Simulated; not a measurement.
# C₂H₅AlS: a spread of methods and bases

How do the results and run time of C₂H₅AlS respond when the settings are drawn wide?

The runs use an electronic-structure code, Gaussian basis; the settings change from run to run.

**1. The relaxed structure**

The structure was relaxed beforehand with PBE0-D4 in a triple-zeta def2 set.

SMILES `[CH3][Al]1[CH2][S]1`, 9 atoms, charge 0, spin multiplicity 1.

Atoms are counted from 1 here; the program's logs count them from 0.

Bond lengths: C1–Al2 1.935 Å, C1–H5 1.092 Å, C1–H6 1.093 Å, C1–H7 1.094 Å, Al2–C3 1.914 Å, Al2–S4 2.120 Å, C3–S4 1.912 Å, C3–H8 1.088 Å, C3–H9 1.088 Å. Angles: Al2–C1–H5 111.3°, Al2–C1–H6 111.0°, Al2–C1–H7 110.2°, H5–C1–H6 108.6°, H5–C1–H7 108.1°, H6–C1–H7 107.5°, C1–Al2–C3 154.9°, C1–Al2–S4 148.8°, C3–Al2–S4 56.3°, Al2–C3–S4 67.3°, Al2–C3–H8 123.0°, Al2–C3–H9 122.9°, S4–C3–H8 110.9°, S4–C3–H9 110.9°, H8–C3–H9 111.0°, Al2–S4–C3 56.4°.

**2. PBE-QIDH/aug-pcseg-2**

Options: atoms shaken by 0.03 Å, a grid of angular degree 47, a point charge of 2.00 e beside it, high accuracy.

File in.yaml:

```yaml
crystal:
  periodic: [false, false, false]
  atoms:
    - {symbol: C, position_ang: [-0.422456, 1.515456, -0.912442]}
    - {symbol: Al, position_ang: [-0.013615, -0.191355, -0.112108]}
    - {symbol: C, position_ang: [0.381904, -1.426278, 1.260878]}
    - {symbol: S, position_ang: [0.426980, -2.234243, -0.445772]}
    - {symbol: H, position_ang: [-0.625133, 1.405174, -2.028520]}
    - {symbol: H, position_ang: [-1.156971, 2.069126, -0.394741]}
    - {symbol: H, position_ang: [0.498878, 2.182694, -0.862457]}
    - {symbol: H, position_ang: [1.289675, -1.496582, 1.709703]}
    - {symbol: H, position_ang: [-0.404439, -1.845173, 1.894392]}
basis:
  gaussian: {orbitals: aug-pcseg-2, final_grid: {core_spheres: 20, valence_spheres: 16, degree: 47}, point_charges: [{charge: 2.00, position_ang: [5.786, 0.273, 0.107]}]}
hamiltonian: {xc: {name: PBE-QIDH}}
accuracy: high
```

Command:

```sh
dft run in.yaml --threads 2 --pin off --events-out ev --progress --plain --max-ram 4352MiB
```

The program printed:

```text
Functional definition: PBE-QIDH
  name "PBE-QIDH"
  cite "Brémond, Sancho-García, Pérez-Jiménez & Adamo, J. Chem. Phys. 141, 031101 (2014) doi:10.1063/1.4890314"
  cite "Perdew, Burke & Ernzerhof, Phys. Rev. Lett. 77, 3865 (1996) doi:10.1103/PhysRevLett.77.3865"
  parameter a = 3^(-1/3)
  parameter c = 1/3
  exchange = (1 - a)*pbe_x + a*exact_x
  correlation = (1 - c)*pbe_c + c*(mp2_os + mp2_ss)
4672 factors; integrals over basis functions are off by at most 4.0e-9 eV
mean field evaluation 1: about -19563.1558 eV, gradient 4.8e1 eV
mean field evaluation 2: about -19563.2459 eV, gradient 4.8e1 eV
mean field evaluation 4: about -19567.0439 eV, gradient 2.4e1 eV
mean field evaluation 8: about -19568.7934 eV, gradient 9.8e-1 eV
mean field evaluation 16: about -19568.9287 eV, gradient 1.6e-1 eV
mean field evaluation 32: about -19568.9323 eV, gradient 2.4e-1 eV
mean field evaluation 64: about -19568.9325 eV, gradient 6.4e-2 eV
mean field -19568.93283105 eV, -719.1450172420 hartree, gradient 2.9e-8 eV, S^2 0.000000; 2 other end points of the search recorded, 0 dependent functions left out; unrestricted orbitals would lower it
12 core orbitals not correlated: weight in the atoms' cores, before any rotation towards them, 1.000 or more for the frozen orbitals, at most 0.000 for the correlated occupied ones
reference -19568.93283313 eV, -719.1450173186 hartree; 11, 11 occupied and 284, 284 virtual orbitals, 4672 factors
second order -18.87763292 eV of doubles, -0.00000000 eV of singles
Total energy: -19575.22537744 eV, -719.3762640566 hartree
```

It took 2.5 min on 2 threads of Arm Neoverse V2, shared host; peak memory 3 GiB.

**3. r2SCAN/STO-3G**

Set apart from the defaults: a grid of angular degree 23.

File in.yaml:

```yaml
crystal:
  periodic: [false, false, false]
  atoms:
    - {symbol: C, position_ang: [-0.363028, 1.528533, -0.953707]}
    - {symbol: Al, position_ang: [0.030011, -0.199727, -0.178283]}
    - {symbol: C, position_ang: [0.372998, -1.418441, 1.257389]}
    - {symbol: S, position_ang: [0.435136, -2.261513, -0.457688]}
    - {symbol: H, position_ang: [-0.655255, 1.435966, -2.001323]}
    - {symbol: H, position_ang: [-1.168574, 2.027466, -0.409577]}
    - {symbol: H, position_ang: [0.518183, 2.174157, -0.902467]}
    - {symbol: H, position_ang: [1.336010, -1.486840, 1.758139]}
    - {symbol: H, position_ang: [-0.417083, -1.845900, 1.870518]}
basis:
  gaussian: {orbitals: STO-3G, final_grid: {core_spheres: 8, valence_spheres: 7, degree: 23}}
hamiltonian: {xc: {name: r2SCAN}}
output: {forces: true}
```

Launched as before.

The program printed:

```text
Functional definition: r2SCAN
  name "r2SCAN"
  cite "Furness, Kaplan, Ning, Perdew & Sun, J. Phys. Chem. Lett. 11, 8208 (2020) doi:10.1021/acs.jpclett.0c02405"
  cite "Furness, Kaplan, Ning, Perdew & Sun, J. Phys. Chem. Lett. 11, 9248 (2020) doi:10.1021/acs.jpclett.0c03077"
  parent r2scan
  parameter k0 = 0.174
  parameter k1 = 0.065
  parameter a1 = 4.9479
  exchange = r2scan_x(k0 = k0, k1 = k1, a1 = a1)
  correlation = r2scan_c
398 factors; integrals over basis functions are off by at most 7.4e-5 eV
mean field evaluation 1: about -19358.1622 eV, gradient 2.5e1 eV
mean field evaluation 2: about -19348.9296 eV, gradient 5.7e1 eV
mean field evaluation 4: about -19360.5008 eV, gradient 4.7e0 eV
mean field evaluation 8: about -19360.4970 eV, gradient 5.2e-2 eV
mean field -19360.49698280 eV, -711.4851411016 hartree, gradient 3.3e-5 eV, S^2 0.000000; 0 other end points of the search recorded, 0 dependent functions left out
the calculation of the forces begins
reference -19360.49698709 eV, -711.4851412595 hartree; 23, 23 occupied and 10, 10 virtual orbitals, 398 factors
Total energy: -19360.49698709 eV, -711.4851412595 hartree
Atom 0 at    -0.363028     1.528533    -0.953707 Å, force     0.236598    -0.774049     0.458381 eV/Å
Atom 1 at     0.030011    -0.199727    -0.178283 Å, force     0.368754    -1.739697     0.157460 eV/Å
Atom 2 at     0.372998    -1.418441     1.257389 Å, force    -0.224839     0.669264    -1.313849 eV/Å
Atom 3 at     0.435136    -2.261513    -0.457688 Å, force    -0.334224     1.649577     0.071498 eV/Å
Atom 4 at    -0.655255     1.435966    -2.001323 Å, force    -0.064486     0.066824    -0.141250 eV/Å
Atom 5 at    -1.168574     2.027466    -0.409577 Å, force    -0.117291     0.095632    -0.000057 eV/Å
Atom 6 at     0.518183     2.174157    -0.902467 Å, force     0.066464     0.105913    -0.040447 eV/Å
Atom 7 at     1.336010    -1.486840     1.758139 Å, force     0.282970     0.014184     0.387531 eV/Å
Atom 8 at    -0.417083    -1.845900     1.870518 Å, force    -0.213947    -0.087649     0.420733 eV/Å
Dipole moment:    -0.112913     0.517658    -0.112589 e Å
```

It took 0.65 s on 2 threads of Arm Neoverse V2, shared host.

Largest force 1.785 eV/Å, dipole 2.60 D.

**4. SPW92/aug-cc-pVDZ**

Set apart from the defaults: multiplicity 3.

Changes to in.yaml since step 3:

```diff
@@ -13,4 +13,5 @@
 basis:
-  gaussian: {orbitals: STO-3G, final_grid: {core_spheres: 8, valence_spheres: 7, degree: 23}}
-hamiltonian: {xc: {name: r2SCAN}}
+  gaussian: {orbitals: aug-cc-pVDZ}
+magnetization: {spin_polarized: true, initial_magnetization: 2}
+hamiltonian: {xc: {name: SPW92}}
 output: {forces: true}
```

Same command.

The program printed:

```text
Functional definition: SPW92
  name "SPW92"
  cite "Dirac, Proc. Camb. Phil. Soc. 26, 376 (1930) doi:10.1017/S0305004100016108"
  cite "Slater, Phys. Rev. 81, 385 (1951) doi:10.1103/PhysRev.81.385"
  cite "Perdew & Wang, Phys. Rev. B 45, 13244 (1992) doi:10.1103/PhysRevB.45.13244"
  exchange = slater_x
  correlation = pw_c
1444 factors; their error is unknown
mean field evaluation 1: about -19470.6672 eV, gradient 7.2e1 eV
mean field evaluation 2: about -19403.0151 eV, gradient 1.1e2 eV
mean field evaluation 4: about -19488.8592 eV, gradient 3.4e1 eV
mean field evaluation 8: about -19496.5194 eV, gradient 9.8e0 eV
mean field evaluation 16: about -19497.5208 eV, gradient 2.7e-1 eV
mean field evaluation 32: about -19496.7383 eV, gradient 8.8e0 eV
mean field evaluation 64: about -19497.2176 eV, gradient 3.7e0 eV
mean field evaluation 96: about -19496.7043 eV, gradient 2.0e0 eV
mean field evaluation 128: about -19494.5800 eV, gradient 9.8e0 eV
mean field evaluation 160: about -19496.8860 eV, gradient 1.9e0 eV
mean field -19497.48889178 eV, -716.5195009003 hartree, gradient 1.6e-6 eV, S^2 2.003306; 20 other end points of the search recorded, 0 dependent functions left out
the calculation of the forces begins
reference -19497.48900332 eV, -716.5195049994 hartree; 24, 22 occupied and 121, 123 virtual orbitals, 1444 factors
Total energy: -19497.48900332 eV, -716.5195049994 hartree
Atom 0 at    -0.363028     1.528533    -0.953707 Å, force     0.628020     0.131356     0.380829 eV/Å
Atom 1 at     0.030011    -0.199727    -0.178283 Å, force    -1.127414     3.459522    -1.078619 eV/Å
Atom 2 at     0.372998    -1.418441     1.257389 Å, force    -0.052058    -2.593218    -0.792529 eV/Å
Atom 3 at     0.435136    -2.261513    -0.457688 Å, force     0.315555    -1.668350     1.474266 eV/Å
Atom 4 at    -0.655255     1.435966    -2.001323 Å, force    -0.179534    -0.199607    -0.513845 eV/Å
Atom 5 at    -1.168574     2.027466    -0.409577 Å, force    -0.428371     0.091610     0.222603 eV/Å
Atom 6 at     0.518183     2.174157    -0.902467 Å, force     0.368757     0.431878    -0.125871 eV/Å
Atom 7 at     1.336010    -1.486840     1.758139 Å, force     0.967457     0.699020     0.209938 eV/Å
Atom 8 at    -0.417083    -1.845900     1.870518 Å, force    -0.492411    -0.352211     0.223230 eV/Å
Dipole moment:     0.197925    -0.013074     0.226777 e Å
```

Run time: 19 s. Hardware: 2 threads of Arm Neoverse V2, shared host; peak memory 0.45 GiB.

Largest force 3.795 eV/Å, dipole 1.45 D, ⟨S²⟩ 2.003.

**5. B2GP-PLYP/def2-SVP**

Options: charge +1, multiplicity 2, a grid of angular degree 23, relativity set to scalar.

Changes to in.yaml since step 4:

```diff
@@ -13,5 +13,5 @@
 basis:
-  gaussian: {orbitals: aug-cc-pVDZ}
-magnetization: {spin_polarized: true, initial_magnetization: 2}
-hamiltonian: {xc: {name: SPW92}}
-output: {forces: true}
+  gaussian: {orbitals: def2-SVP, final_grid: {core_spheres: 8, valence_spheres: 7, degree: 23}}
+total_charge: 1
+magnetization: {spin_polarized: true, initial_magnetization: 1}
+hamiltonian: {xc: {name: B2GP-PLYP}, pseudopotentials: {relativity: scalar}}
```

Same command.

The program printed:

```text
Functional definition: B2GP-PLYP
  name "B2GP-PLYP"
  cite "Karton, Tarnopolsky, Lamère, Schatz & Martin, J. Phys. Chem. A 112, 12868 (2008) doi:10.1021/jp801805p"
  cite "Becke, Phys. Rev. A 38, 3098 (1988) doi:10.1103/PhysRevA.38.3098"
  cite "Lee, Yang & Parr, Phys. Rev. B 37, 785 (1988) doi:10.1103/PhysRevB.37.785"
  parameter a = 0.65
  parameter c = 0.36
  exchange = (1 - a)*b88_x + a*exact_x
  correlation = (1 - c)*lyp_c + c*(mp2_os + mp2_ss)
873 factors; integrals over basis functions are off by at most 1.2e-3 eV
mean field evaluation 1: about -19584.9142 eV, gradient 3.8e1 eV
mean field evaluation 2: about -19584.9187 eV, gradient 3.8e1 eV
mean field evaluation 4: about -19592.2084 eV, gradient 2.8e0 eV
mean field evaluation 8: about -19592.2771 eV, gradient 1.4e-1 eV
mean field evaluation 16: about -19592.2776 eV, gradient 1.7e-3 eV
mean field evaluation 32: about -19591.9730 eV, gradient 4.3e0 eV
mean field -19592.27756977 eV, -720.0029205662 hartree, gradient 1.9e-6 eV, S^2 0.756887; 2 other end points of the search recorded, 0 dependent functions left out
12 core orbitals not correlated: weight in the atoms' cores, before any rotation towards them, 1.000 or more for the frozen orbitals, at most 0.000 for the correlated occupied ones
reference -19592.27767806 eV, -720.0029245461 hartree; 11, 10 occupied and 66, 67 virtual orbitals, 873 factors
second order -13.88544377 eV of doubles, -0.00000000 eV of singles
Total energy: -19597.27643782 eV, -720.1866255789 hartree
Relativity: scalar
```

It took 3.1 s on 2 threads of Arm Neoverse V2, shared host.

⟨S²⟩ 0.757.

**6. B97M-V/pcseg-2**

Options: atoms shaken by 0.08 Å.

File in.yaml:

```yaml
crystal:
  periodic: [false, false, false]
  atoms:
    - {symbol: C, position_ang: [-0.424112, 1.685385, -0.940402]}
    - {symbol: Al, position_ang: [0.047811, -0.205383, -0.107402]}
    - {symbol: C, position_ang: [0.300423, -1.360643, 1.167947]}
    - {symbol: S, position_ang: [0.380236, -2.184574, -0.411928]}
    - {symbol: H, position_ang: [-0.736143, 1.373162, -2.050975]}
    - {symbol: H, position_ang: [-1.083084, 2.044336, -0.469628]}
    - {symbol: H, position_ang: [0.563517, 2.158318, -0.814084]}
    - {symbol: H, position_ang: [1.427105, -1.511640, 1.697308]}
    - {symbol: H, position_ang: [-0.382300, -1.826762, 1.828925]}
basis:
  gaussian: {orbitals: pcseg-2}
hamiltonian: {xc: {name: B97M-V}}
output: {forces: true}
```

Same command.

The program printed:

```text
Functional definition: B97M-V
  name "B97M-V"
  cite "Mardirossian & Head-Gordon, J. Chem. Phys. 142, 074111 (2015) doi:10.1063/1.4907719"
  cite "Becke, J. Chem. Phys. 107, 8554 (1997) doi:10.1063/1.475007"
  cite "Vydrov & Van Voorhis, J. Chem. Phys. 133, 244103 (2010) doi:10.1063/1.3521275"
  # Of w^i u^j: cxij and so on, Table III.
  parameter cx00 = 1.000
  parameter cx01 = 1.308
  parameter cx02 = 1.901
  parameter cx10 = 0.416
  parameter cx11 = 3.070
  parameter css00 = 1.000
  parameter css02 = -1.855
  parameter css10 = -5.668
  parameter css32 = -20.497
  parameter css42 = -20.364
  parameter cos00 = 1.000
  parameter cos01 = 1.573
  parameter cos03 = -6.298
  parameter cos10 = 2.535
  parameter cos32 = -6.427
  parameter b = 6.0
  parameter c = 0.01
  gx(w, u) = cx00 + cx01*u + cx02*u^2 + (cx10 + cx11*u)*w
  gss(w, u) = css00 + css02*u^2 + css10*w + (css32*w^3 + css42*w^4)*u^2
  gos(w, u) = cos00 + cos01*u + cos03*u^3 + cos10*w + cos32*w^3*u^2
  exchange = spin_sum(e_x_unif_s*gx(b97_w, b97_u_x))
  correlation = spin_sum(e_c_pw_mod_same_spin*gss(b97_w, b97_u_same))
      + integral(e_c_pw_mod_opposite_spin*gos(b97_w_opposite, b97_u_opposite)) + vv10(b, c)
1090 factors; their error is unknown
mean field evaluation 1: about -19565.6394 eV, gradient 8.5e1 eV
mean field evaluation 2: about -19541.0873 eV, gradient 1.1e2 eV
mean field evaluation 4: about -19582.3968 eV, gradient 1.3e1 eV
mean field evaluation 8: about -19582.8471 eV, gradient 7.0e-2 eV
mean field evaluation 16: about -19582.8048 eV, gradient 3.5e-4 eV
mean field -19582.80479036 eV, -719.6548023439 hartree, gradient 8.9e-5 eV, S^2 0.000000; 0 other end points of the search recorded, 0 dependent functions left out
the calculation of the forces begins
reference -19582.80486814 eV, -719.6548052023 hartree; 23, 23 occupied and 175, 175 virtual orbitals, 1090 factors
Total energy: -19582.80486814 eV, -719.6548052023 hartree
Atom 0 at    -0.424112     1.685385    -0.940402 Å, force     9.543918    -8.166022    -7.635571 eV/Å
Atom 1 at     0.047811    -0.205383    -0.107402 Å, force    -1.452853     5.290242    -3.328715 eV/Å
Atom 2 at     0.300423    -1.360643     1.167947 Å, force     4.393246    -2.221623     5.397776 eV/Å
Atom 3 at     0.380236    -2.184574    -0.411928 Å, force     0.109188    -2.131554    -2.274121 eV/Å
Atom 4 at    -0.736143     1.373162    -2.050975 Å, force     0.977947     1.216106     2.522408 eV/Å
Atom 5 at    -1.083084     2.044336    -0.469628 Å, force    -9.176605     5.344767     6.384848 eV/Å
Atom 6 at     0.563517     2.158318    -0.814084 Å, force    -0.774789     0.195555    -0.645250 eV/Å
Atom 7 at     1.427105    -1.511640     1.697308 Å, force    -3.028930     0.692303    -1.040089 eV/Å
Atom 8 at    -0.382300    -1.826762     1.828925 Å, force    -0.591124    -0.219775     0.618714 eV/Å
Dipole moment:    -0.077430     0.545713     0.099580 e Å
```

Wall time 10 s (2 threads of Arm Neoverse V2, shared host); peak memory 0.29 GiB.

Largest force 14.699 eV/Å, dipole 2.69 D.

**7. PBEsol/6-31++G****

Set apart from the defaults: charge -1, multiplicity 2, restricted open-shell orbitals, a point charge of 1.00 e beside it, relativity set to scalar, the search for lower states set to light.

File in.yaml:

```yaml
crystal:
  periodic: [false, false, false]
  atoms:
    - {symbol: C, position_ang: [-0.363028, 1.528533, -0.953707]}
    - {symbol: Al, position_ang: [0.030011, -0.199727, -0.178283]}
    - {symbol: C, position_ang: [0.372998, -1.418441, 1.257389]}
    - {symbol: S, position_ang: [0.435136, -2.261513, -0.457688]}
    - {symbol: H, position_ang: [-0.655255, 1.435966, -2.001323]}
    - {symbol: H, position_ang: [-1.168574, 2.027466, -0.409577]}
    - {symbol: H, position_ang: [0.518183, 2.174157, -0.902467]}
    - {symbol: H, position_ang: [1.336010, -1.486840, 1.758139]}
    - {symbol: H, position_ang: [-0.417083, -1.845900, 1.870518]}
basis:
  gaussian: {orbitals: "6-31++G**", point_charges: [{charge: 1.00, position_ang: [5.533, 0.128, 0.819]}]}
total_charge: -1
magnetization: {spin_polarized: false, initial_magnetization: 1}
hamiltonian: {xc: {name: PBEsol}, pseudopotentials: {relativity: scalar}}
scf: {lower_state_search: light}
```

Same command.

The program printed:

```text
Functional definition: PBEsol
  name "PBEsol"
  cite "Perdew et al., Phys. Rev. Lett. 100, 136406 (2008) doi:10.1103/PhysRevLett.100.136406"
  cite "Perdew, Burke & Ernzerhof, Phys. Rev. Lett. 77, 3865 (1996) doi:10.1103/PhysRevLett.77.3865"
  parent pbesol
  exchange = pbesol_x
  correlation = pbesol_c
1166 factors; their error is unknown
mean field evaluation 1: about -19563.7739 eV, gradient 7.2e1 eV
mean field evaluation 2: about -19517.2700 eV, gradient 1.2e2 eV
mean field evaluation 4: about -19576.4806 eV, gradient 1.5e1 eV
mean field evaluation 8: about -19577.3798 eV, gradient 3.6e-1 eV
mean field evaluation 16: about -19577.2992 eV, gradient 3.0e-3 eV
mean field evaluation 32: about -19561.2599 eV, gradient 5.9e1 eV
mean field -19577.29916721 eV, -719.4524744250 hartree, gradient 3.9e-5 eV, S^2 0.750000; 3 other end points of the search recorded, 0 dependent functions left out
reference -19577.29923050 eV, -719.4524767510 hartree; 24, 23 occupied and 90, 91 virtual orbitals, 1166 factors
Total energy: -19577.29923050 eV, -719.4524767510 hartree
Relativity: scalar
```

Wall time 4.4 s (2 threads of Arm Neoverse V2, shared host).

**8. B97M-V/x2c-TZVPPall**

Set apart from the defaults: atoms shaken by 0.08 Å, density fitting with cc-pVTZ-jkfit, high accuracy, the search for lower states set to light.

File in.yaml:

```yaml
crystal:
  periodic: [false, false, false]
  atoms:
    - {symbol: C, position_ang: [-0.217583, 1.419241, -0.967973]}
    - {symbol: Al, position_ang: [0.058604, -0.128721, -0.322974]}
    - {symbol: C, position_ang: [0.394744, -1.447326, 1.239939]}
    - {symbol: S, position_ang: [0.438951, -2.475124, -0.398679]}
    - {symbol: H, position_ang: [-0.729429, 1.387808, -1.934850]}
    - {symbol: H, position_ang: [-1.147719, 2.129015, -0.376267]}
    - {symbol: H, position_ang: [0.427630, 2.263020, -1.016063]}
    - {symbol: H, position_ang: [1.384212, -1.511797, 1.801039]}
    - {symbol: H, position_ang: [-0.310424, -1.868313, 1.784546]}
basis:
  gaussian: {orbitals: x2c-TZVPPall, fitting: {mean_field: cc-pVTZ-jkfit}}
hamiltonian: {xc: {name: B97M-V}}
accuracy: high
scf: {lower_state_search: light}
output: {forces: true}
```

Launched as before.

The program printed:

```text
Functional definition: B97M-V
  name "B97M-V"
  cite "Mardirossian & Head-Gordon, J. Chem. Phys. 142, 074111 (2015) doi:10.1063/1.4907719"
  cite "Becke, J. Chem. Phys. 107, 8554 (1997) doi:10.1063/1.475007"
  cite "Vydrov & Van Voorhis, J. Chem. Phys. 133, 244103 (2010) doi:10.1063/1.3521275"
  # Of w^i u^j: cxij and so on, Table III.
  parameter cx00 = 1.000
  parameter cx01 = 1.308
  parameter cx02 = 1.901
  parameter cx10 = 0.416
  parameter cx11 = 3.070
  parameter css00 = 1.000
  parameter css02 = -1.855
  parameter css10 = -5.668
  parameter css32 = -20.497
  parameter css42 = -20.364
  parameter cos00 = 1.000
  parameter cos01 = 1.573
  parameter cos03 = -6.298
  parameter cos10 = 2.535
  parameter cos32 = -6.427
  parameter b = 6.0
  parameter c = 0.01
  gx(w, u) = cx00 + cx01*u + cx02*u^2 + (cx10 + cx11*u)*w
  gss(w, u) = css00 + css02*u^2 + css10*w + (css32*w^3 + css42*w^4)*u^2
  gos(w, u) = cos00 + cos01*u + cos03*u^3 + cos10*w + cos32*w^3*u^2
  exchange = spin_sum(e_x_unif_s*gx(b97_w, b97_u_x))
  correlation = spin_sum(e_c_pw_mod_same_spin*gss(b97_w, b97_u_same))
      + integral(e_c_pw_mod_opposite_spin*gos(b97_w_opposite, b97_u_opposite)) + vv10(b, c)
550 factors; integrals over basis functions are off by at most 1.3e0 eV
mean field evaluation 1: about -19610.2949 eV, gradient 7.8e1 eV
mean field evaluation 2: about -19588.1865 eV, gradient 1.1e2 eV
mean field evaluation 4: about -19624.8468 eV, gradient 1.3e1 eV
mean field evaluation 8: about -19625.2581 eV, gradient 6.6e-2 eV
mean field evaluation 16: about -19625.2647 eV, gradient 1.3e-4 eV
mean field -19625.26474505 eV, -721.2151768984 hartree, gradient 5.3e-8 eV, S^2 0.000000; 0 other end points of the search recorded, 0 dependent functions left out
the calculation of the forces begins
reference -19625.26475142 eV, -721.2151771325 hartree; 23, 23 occupied and 193, 193 virtual orbitals, 550 factors
Total energy: -19625.26475142 eV, -721.2151771325 hartree
Relativity: scalar
Atom 0 at    -0.217583     1.419241    -0.967973 Å, force    -4.850710     7.273776    -1.009303 eV/Å
Atom 1 at     0.058604    -0.128721    -0.322974 Å, force     1.687306    -8.506887     3.933385 eV/Å
Atom 2 at     0.394744    -1.447326     1.239939 Å, force     4.114038     2.410797    -2.902738 eV/Å
Atom 3 at     0.438951    -2.475124    -0.398679 Å, force    -0.264628     2.643349    -0.189721 eV/Å
Atom 4 at    -0.729429     1.387808    -1.934850 Å, force     0.385040    -0.114452    -0.145568 eV/Å
Atom 5 at    -1.147719     2.129015    -0.376267 Å, force     2.366971    -2.531502    -1.108180 eV/Å
Atom 6 at     0.427630     2.263020    -1.016063 Å, force     1.123728     0.141915    -0.207053 eV/Å
Atom 7 at     1.384212    -1.511797     1.801039 Å, force    -1.264765     0.176120    -0.936259 eV/Å
Atom 8 at    -0.310424    -1.868313     1.784546 Å, force    -3.296980    -1.493116     2.565437 eV/Å
Dipole moment:    -0.209299     1.000941    -0.120815 e Å
```

It took 54 s on 2 threads of Arm Neoverse V2, shared host; peak memory 0.56 GiB.

Largest force 9.523 eV/Å, dipole 4.95 D.

(Part 1 of 2 ends here.)
